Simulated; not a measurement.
**Searching the electronic states of Si2Ni**

Is Si2Ni magnetic at this level, in which order, and do all starts find it? Single-point runs from several starts follow. System: Si₂Ni, its deposited structure (space group Fm-3m, primitive cell doubled); the cell holds 6 atoms. Source: COD entry 1537763.

Method: DFT r2SCAN, PAW, plane waves, scalar-relativistic.

## Step 1: The structure to begin with

Symmetry: Fm-3m, No. 225, cubic system. The conventional cell has a = 5.406 Å, b = 5.406 Å, c = 5.406 Å, α = 90.00°, β = 90.00°, γ = 90.00°. Si (site symmetry -43m) has 4 Ni at 2.34 Å as nearest neighbours. Around Ni (site symmetry m-3m) lie 8 Si at 2.34 Å.

As a file:

```xyz
6
Lattice="5.4060 2.7030 2.7030 2.7030 5.4060 2.7030 2.7030 2.7030 5.4060" Properties=species:S:1:pos:R:3 pbc="T T T"
Si    1.3515    1.3515    1.3515
Si    6.7575    6.7575    6.7575
Si    4.0545    4.0545    4.0545
Si    9.4605    9.4605    9.4605
Ni    0.0000    0.0000    0.0000
Ni    5.4060    5.4060    5.4060
```

In tables a label like Ni6 counts atoms in the order of input.yaml; a structure file may count by element.

The first starts: parallel moments, plain SCF; opposed moments +-, plain SCF; no spin polarisation; spin on, no moments given (the program may seed its own), plain SCF. What is tried next depends on their ends.

“Plain SCF” means no search for lower states. Ends within 0.2 meV/atom and 0.1 μB count as one state.

Site moments are integrals over atomic spheres and don't add up to the total.

## Step 2: Parallel moments, plain SCF

Input file input.yaml:

```yaml
crystal:
  lattice:
    - [5.406, 2.703, 2.703]
    - [2.703, 5.406, 2.703]
    - [2.703, 2.703, 5.406]
  atoms:
    - { symbol: Si, position: [0.125, 0.125, 0.125] }
    - { symbol: Si, position: [0.625, 0.625, 0.625] }
    - { symbol: Si, position: [0.375, 0.375, 0.375] }
    - { symbol: Si, position: [0.875, 0.875, 0.875] }
    - { symbol: Ni, position: [0.0, 0.0, 0.0], spin: 2.0 }
    - { symbol: Ni, position: [0.5, 0.5, 0.5], spin: 2.0 }
magnetization:
  spin_polarized: true
hamiltonian:
  xc: r2scan
  pseudopotentials: { kind: paw }
basis:
  ecutwfc: 500
kpoints:
  mp_grid: { grid: [5, 5, 5] }
scf:
  occupations: { method: fermi_dirac, width: 0.1 }
  lower_state_search: "off"
output:
  forces: true
  stress: true
```

Log, cut to the lines that bear on the results:

```text
basis.fft_grid_basis auto: the FFT boxes are laid along the combinations [[1, 0, -1], [0, 1, -1], [0, 0, 1]] of the cell's own vectors, 3.823, 3.823 and 6.621 Å long. The dense box has 30×30×50 points. Along the cell's own vectors, as sized, it would have 50×50×50, 2.78 times as many. [...]
Pseudopotentials: kind: paw
Pseudopotential: Si, paw, valence charge 4, recommended cutoff 500 eV (meta_gga), Si.paw
Pseudopotential: Ni, paw, valence charge 18, recommended cutoff 500 eV (meta_gga), Ni.paw
Functional definition: r2SCAN
[...]
Crystal: 6 atoms, lattice volume = 78.995 Å³
Basis set: ecut = 500 eV, 1973 PW (Γ), FFT grids on a1−a3, a2−a3, a3, exchange–correlation on 120×120×200 points (64 copies of the dense FFT grid, shifted against one another)
Bands: 34, of which v1, the nominal top of the filled ones, is band 26 counted from 1 (25 counted from 0)
Symmetry: 24 space group operations
Space group: Fm-3m (ITA 225), of the structure as read, at distance tolerance 4.3e-5 Å
Magnetic group: BNS 225.116 (UNI 1618), of the structure as read, at distance tolerance 4.3e-5 Å
k-points: 19 of 125
[...]
Starting moments: Σ|m| = 4 μB on 2 of 6 sites
[...]
SCF iter   1: F=-14242.615312 eV  HF=-14248.510550 eV  |F-HF|=5.90e0  |Δ(HF+E_count)|=         —  Δρ=1.57e-1 (↑6.56e-2 ↓1.57e-1)  dr2=9.68e0  dr2_τ=1.16e-1  dr2_m=8.53e0  M=0.657 μB ∫|m|=1.183 μB  β_m=0.30  ethr=3.10e-3  ⟨swp⟩=6.3  Hψ=5754  notcnv=0
[...]
WARN: the starting moments were not kept: the SCF closed with an absolute magnetisation of 3.0e-5 μB, where they sum to 4 μB in size (2 sites). That is at most 0.1 of that sum. Measured as dr2_m measures the in/out step, that magnetisation stands 7.6e-10 eV from none, at or under the [...]
this state was not tested for a lower state beside it, because the mixer in use, unlike msr1, does not test its closes by its own steps (another_mixer; see scf.mixing.algorithm and scf.lower_state_search)
SCF converged after 18 iterations
Magnetization: 0.0000 μB (26.0000 up, 26.0000 down)
Absolute magnetization: 0.0000 μB (∫|ρ↑−ρ↓|, with the PAW one-centre terms)
Spin contamination: 0.0000 ħ² per cell (⟨S²⟩ above its minimum at these occupations)
Per-site moments (μB) at R_I (Å): [(1.5616703477459942e-7, 0.9656074999021018), (1.5616703474850956e-7, 0.9656074999021016), (1.5616703483796283e-7, 0.9656074999021016), (1.5616703476541088e-7, 0.9656074999021016), (9.79295261904138e-6, 0.9656074999021016), (9.79295261914024e-6, [...]
Free energy (F): -14248.944074 eV
[...]
E sigma→0 (E₀):  -14248.914715 eV
Entropy (-TS):   -0.058716 eV (-9.786 meV/atom)
Fermi energy:    13.335731 eV
[...]
--- Forces (eV/Å), atoms counted from 1 ---
  atom   1  Si    -0.00337160    -0.00337160    -0.00337160
  atom   2  Si    -0.00337160    -0.00337160    -0.00337160
  atom   3  Si     0.00337160     0.00337160     0.00337160
  atom   4  Si     0.00337160     0.00337160     0.00337160
  atom   5  Ni     0.00000000     0.00000000     0.00000000
  atom   6  Ni     0.00000000    -0.00000000     0.00000000
[...]
--- Stress (GPa, compression-positive) ---
       -1.356027      -0.266878      -0.266878
       -0.266878      -1.356027      -0.266878
       -0.266878      -0.266878      -1.356027
  P = ⅓ Tr σ = -1.3560 GPa (-13.560 kbar)
```

It took 16 s on 2 threads of an Arm CPU, shared host; peak memory 0.6 GiB.

The state reached is non-magnetic, no gap on the k-mesh.

## Step 3: Opposed moments +-, plain SCF

input.yaml: that of step 2 with these lines changed.

```diff
@@ -11,3 +11,3 @@
     - { symbol: Ni, position: [0.0, 0.0, 0.0], spin: 2.0 }
-    - { symbol: Ni, position: [0.5, 0.5, 0.5], spin: 2.0 }
+    - { symbol: Ni, position: [0.5, 0.5, 0.5], spin: -2.0 }
 magnetization:
```

Log, cut to the lines that bear on the results:

```text
[... 14 lines as in an earlier run ...]
Symmetry: 12 space group operations
Space group: R-3m (ITA 166), of the structure as read, at distance tolerance 4.3e-5 Å
Magnetic group: BNS 166.102 (UNI 1332), of the structure as read, at distance tolerance 4.3e-5 Å
[... 9 lines as in an earlier run ...]
Starting moments: Σ|m| = 4 μB on 2 of 6 sites
Starting magnetic order: antiferromagnet; a translation exchanges its spin sublattices: spin-degenerate at every k-point
[... 2 lines as in an earlier run ...]
spin-down is spin-up translated by (0.5, 0.5, 0.5): one eigenproblem is solved per k-point and the antiferromagnetic symmetry of the starting moments is kept exactly by this SCF (crystal.symmetry.spin_inversion_symmetry: false solves both channels; [...]
SCF iter   1: F=-14242.485458 eV  HF=-14248.507472 eV  |F-HF|=6.02e0  |Δ(HF+E_count)|=         —  Δρ=1.21e-1 (↑1.21e-1 ↓1.21e-1)  dr2=9.83e0  dr2_τ=1.16e-1  dr2_m=8.69e0  M=0.000 μB ∫|m|=1.170 μB  β_m=0.30  ethr=3.10e-3  ⟨swp⟩=6.1  Hψ=2946  notcnv=0
[...]
WARN: the starting moments were not kept: the SCF closed with an absolute magnetisation of 1.3e-5 μB, where they sum to 4 μB in size (2 sites). That is at most 0.1 of that sum. Measured as dr2_m measures the in/out step, that magnetisation stands 3.6e-11 eV from none, at or under the [...]
[... 1 line as in an earlier run ...]
SCF converged after 18 iterations
Magnetization: 0.0000 μB (26.0000 up, 26.0000 down)
Absolute magnetization: 0.0000 μB (∫|ρ↑−ρ↓|, with the PAW one-centre terms)
Spin contamination: 0.0000 ħ² per cell (⟨S²⟩ above its minimum at these occupations)
Per-site moments (μB) at R_I (Å): [(-7.222451006871266e-7, 0.9656074999021018), (7.222451006871272e-7, 0.9656074999021016), (7.222451003840244e-7, 0.9656074999021016), (-7.222451003840249e-7, 0.9656074999021016), (-1.488665346571358e-6, 0.9656074999021016), (1.488665346571358e-6, [...]
Free energy (F): -14248.944074 eV
[...]
E sigma→0 (E₀):  -14248.914715 eV
Entropy (-TS):   -0.058716 eV (-9.786 meV/atom)
Fermi energy:    13.335728 eV
[... 30 lines left out: energy terms, forces, stress ...]
```

Wall time 12 s (2 threads of an Arm CPU, shared host); peak memory 0.61 GiB.

This is the state of step 2 again (non-magnetic), after 18 iterations.

## Step 4: No spin polarisation

input.yaml: that of step 3 with these lines changed.

```diff
@@ -10,6 +10,4 @@
     - { symbol: Si, position: [0.875, 0.875, 0.875] }
-    - { symbol: Ni, position: [0.0, 0.0, 0.0], spin: 2.0 }
-    - { symbol: Ni, position: [0.5, 0.5, 0.5], spin: -2.0 }
-magnetization:
-  spin_polarized: true
+    - { symbol: Ni, position: [0.0, 0.0, 0.0] }
+    - { symbol: Ni, position: [0.5, 0.5, 0.5] }
 hamiltonian:
```

Log, cut to the lines that bear on the results:

```text
[... 13 lines as in an earlier run ...]
Bands: 32, of which v1, the nominal top of the filled ones, is band 26 counted from 1 (25 counted from 0)
[... 10 lines as in an earlier run ...]
[...]
[... 2 lines as in an earlier run ...]
SCF iter   1: F=-14248.797449 eV  HF=-14248.807251 eV  |F-HF|=9.80e-3  |Δ(HF+E_count)|=         —  Δρ=1.60e-2  dr2=2.05e-1  dr2_τ=1.38e-1  ethr=1.77e-3  ⟨swp⟩=5.7  Hψ=2727  notcnv=0
[...]
SCF iter   9: F=-14248.944074 eV  HF=-14248.944074 eV  |F-HF|=2.27e-9  |Δ(HF+E_count)|=   5.16e-9  Δρ=7.24e-6  dr2=2.09e-8  dr2_τ=3.05e-10  ethr=1.92e-10  ⟨swp⟩=3.4  Hψ=2581  notcnv=0
[...]
SCF converged after 9 iterations
Free energy (F): -14248.944074 eV
[...]
E sigma→0 (E₀):  -14248.914716 eV
Entropy (-TS):   -0.058716 eV (-9.786 meV/atom)
Fermi energy:    13.335700 eV
[... 30 lines left out: energy terms, forces, stress ...]
```

Run time: 4.5 s. Hardware: 2 threads of an Arm CPU, shared host; peak memory 0.56 GiB.

Nothing new: the 9 iterations lead to the state found in step 2 (non-magnetic).

## Step 5: Spin on, no moments given (the program may seed its own), plain SCF

input.yaml: that of step 4 with these lines changed.

```diff
@@ -25 +25,3 @@
   stress: true
+magnetization:
+  spin_polarized: true
```

Log, cut to the lines that bear on the results:

```text
[... 1 line as in an earlier run ...]
band count auto-derived: 34 (N_el = 52.0; filled up to band 26; 32 by the electrons, moments and atoms)
[... 23 lines as in an earlier run ...]
[...]
[... 2 lines as in an earlier run ...]
SCF iter   1: F=-14241.307703 eV  HF=-14250.399807 eV  |F-HF|=9.09e0  |Δ(HF+E_count)|=         —  Δρ=5.76e-2 (↑5.76e-2 ↓5.76e-2)  dr2=1.16e1  dr2_τ=5.44e-2  dr2_m=0.00e0  M=0.000 μB ∫|m|=0.000 μB  β_m=0.30  ethr=3.10e-3  ⟨swp⟩=6.2  Hψ=2916  notcnv=0  defer=1
[...]
[... 1 line as in an earlier run ...]
[...]
SCF iter  16: F=-14248.944074 eV  HF=-14248.944074 eV  |F-HF|=3.95e-9  |Δ(HF+E_count)|=   1.32e-8  Δρ=2.52e-6 (↑2.52e-6 ↓2.52e-6)  dr2=1.96e-8  dr2_τ=3.03e-11  dr2_m=0.00e0  M=0.000 μB ∫|m|=0.000 μB  ethr=1.92e-10  ⟨swp⟩=3.0  Hψ=2315  notcnv=0
[...]
SCF converged after 16 iterations
Magnetization: 0.0000 μB (26.0000 up, 26.0000 down)
Absolute magnetization: 0.0000 μB (∫|ρ↑−ρ↓|)
Spin contamination: 0.0000 ħ² per cell (⟨S²⟩ above its minimum at these occupations)
Per-site moments (μB) at R_I (Å): [(0.0, 0.9656074999021018), (0.0, 0.9656074999021016), (0.0, 0.9656074999021016), (0.0, 0.9656074999021016), (0.0, 0.9656074999021016), (0.0, 0.9656074999021016)]
Free energy (F): -14248.944074 eV
[...]
E sigma→0 (E₀):  -14248.914715 eV
Entropy (-TS):   -0.058717 eV (-9.786 meV/atom)
Fermi energy:    13.335764 eV
[... 30 lines left out: energy terms, forces, stress ...]
```

It took 10 s on 2 threads of an Arm CPU, shared host; peak memory 0.6 GiB.

This is the state of step 2 again (non-magnetic), after 16 iterations.

## Step 6: Parallel moments scaled by 0.03, plain SCF

input.yaml: that of step 5 with these lines changed.

```diff
@@ -10,4 +10,6 @@
     - { symbol: Si, position: [0.875, 0.875, 0.875] }
-    - { symbol: Ni, position: [0.0, 0.0, 0.0] }
-    - { symbol: Ni, position: [0.5, 0.5, 0.5] }
+    - { symbol: Ni, position: [0.0, 0.0, 0.0], spin: 0.06 }
+    - { symbol: Ni, position: [0.5, 0.5, 0.5], spin: 0.06 }
+magnetization:
+  spin_polarized: true
 hamiltonian:
@@ -25,3 +27 @@
   stress: true
-magnetization:
-  spin_polarized: true
```

Log, cut to the lines that bear on the results:

```text
[... 13 lines as in an earlier run ...]
Bands: 33, of which v1, the nominal top of the filled ones, is band 26 counted from 1 (25 counted from 0)
[... 12 lines as in an earlier run ...]
Starting moments: Σ|m| = 0.12 μB on 2 of 6 sites
[... 2 lines as in an earlier run ...]
SCF iter   1: F=-14241.134308 eV  HF=-14250.436571 eV  |F-HF|=9.30e0  |Δ(HF+E_count)|=         —  Δρ=6.12e-2 (↑5.53e-2 ↓6.12e-2)  dr2=1.18e1  dr2_τ=5.47e-2  dr2_m=7.52e-3  M=0.017 μB ∫|m|=0.033 μB  β_m=0.30  ethr=3.10e-3  ⟨swp⟩=6.1  Hψ=5612  notcnv=0
[...]
[... 1 line as in an earlier run ...]
[...]
spin-set hold released at iteration 9 (site moments contracting): the magnetisation degrees of freedom join the quasi-Newton model from the next iteration; the mixer history was flushed
[...]
SCF iter  20: F=-14248.944074 eV  HF=-14248.944074 eV  |F-HF|=1.35e-9  |Δ(HF+E_count)|=   1.06e-8  Δρ=1.39e-6 (↑1.39e-6 ↓1.26e-6)  dr2=3.43e-9  dr2_τ=3.35e-12  dr2_m=2.58e-11  M=0.000 μB ∫|m|=0.000 μB  ethr=1.85e-11  ⟨swp⟩=1.6  Hψ=3602  notcnv=0
WARN: the starting moments were not kept: the SCF closed with an absolute magnetisation of 1.4e-5 μB, where they sum to 0.12 μB in size (2 sites). That is at most 0.1 of that sum. Measured as dr2_m measures the in/out step, that magnetisation stands 8.0e-12 eV from none, at or under the [...]
[... 1 line as in an earlier run ...]
SCF converged after 20 iterations
Magnetization: 0.0000 μB (26.0000 up, 26.0000 down)
Absolute magnetization: 0.0000 μB (∫|ρ↑−ρ↓|, with the PAW one-centre terms)
Spin contamination: 0.0000 ħ² per cell (⟨S²⟩ above its minimum at these occupations)
Per-site moments (μB) at R_I (Å): [(1.0213492348407744e-6, 0.9656074999021018), (1.0213492348248605e-6, 0.9656074999021016), (1.0213492348638056e-6, 0.9656074999021016), (1.0213492348185857e-6, 0.9656074999021016), (-1.3583000810520527e-6, 0.9656074999021016), (-1.3583000810528116e-6, [...]
Free energy (F): -14248.944074 eV
[...]
E sigma→0 (E₀):  -14248.914715 eV
Entropy (-TS):   -0.058717 eV (-9.786 meV/atom)
Fermi energy:    13.335735 eV
[... 30 lines left out: energy terms, forces, stress ...]
```

Run time: 18 s. Hardware: 2 threads of an Arm CPU, shared host; peak memory 0.61 GiB.

The run ends in the same state as step 2 (non-magnetic); it took 20 iterations.

(Part 1 of 2 ends here.)
